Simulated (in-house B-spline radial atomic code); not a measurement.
# U⁹⁺: ionisation energy by several methods

The task here is to estimate one member of a computed series from the others.

The numbers are computed with in-house B-spline radial atomic code version 1 (non-relativistic, several functionals, spin-polarised, exact exchange averaged over the configuration; spherical all-electron atom at the radial basis limit), except any that are marked as measured or tabulated.

### What is computed

- element: uranium (Z = 92)
- charge: +9
- electrons: 83
- configuration: [Xe] 4f14 5d10 6s2 6p3
- nucleus: point

Outer shells as boxes (Hund's rule):

[Xe] 4f14 5d10 6s2 6p3
```
[Xe] core
4f [↑↓][↑↓][↑↓][↑↓][↑↓][↑↓][↑↓]
5d [↑↓][↑↓][↑↓][↑↓][↑↓]
6s [↑↓]
6p [↑ ][↑ ][↑ ]
```

Where spins are not typed, each open shell is filled with up spins first.

Set-up of the first run:

The run's settings:

```ini
Z = 92
electrons = 83.0
configuration = [Xe] 4f14 5d10 6s2 6p3
hamiltonian = nr
method = pbe0
spin_polarised = True
exact_exchange = averaged over the configuration
```

The run is started by

```
> python run_scf.py task.json out
```

The settings of every run stand in task.json; they run in order.

Steps of the session up to this table: PBE0; ωB97X; LC-ωPBE; M06-2X; r2SCAN0.

One table of the session follows, with a row left open; its other results are not shown here.

```
 method  ΔSCF (eV)
   PBE0     132.69
 M06-2X     133.25
r2SCAN0          ?
  ωB97X     132.30
LC-ωPBE     132.66
```

Estimate the missing values for r2SCAN0.

**Answer.** ΔSCF (eV): 133.01. In the column «ΔSCF (eV)» it lies between PBE0 (132.69) and M06-2X (133.25).

Limits of these values: These runs leave out relativity, which matters at this nuclear charge.

Cost: 5 timed runs behind this took 0.93 to 3.1 s of wall time each (median 1 s), on one thread (processor not recorded).
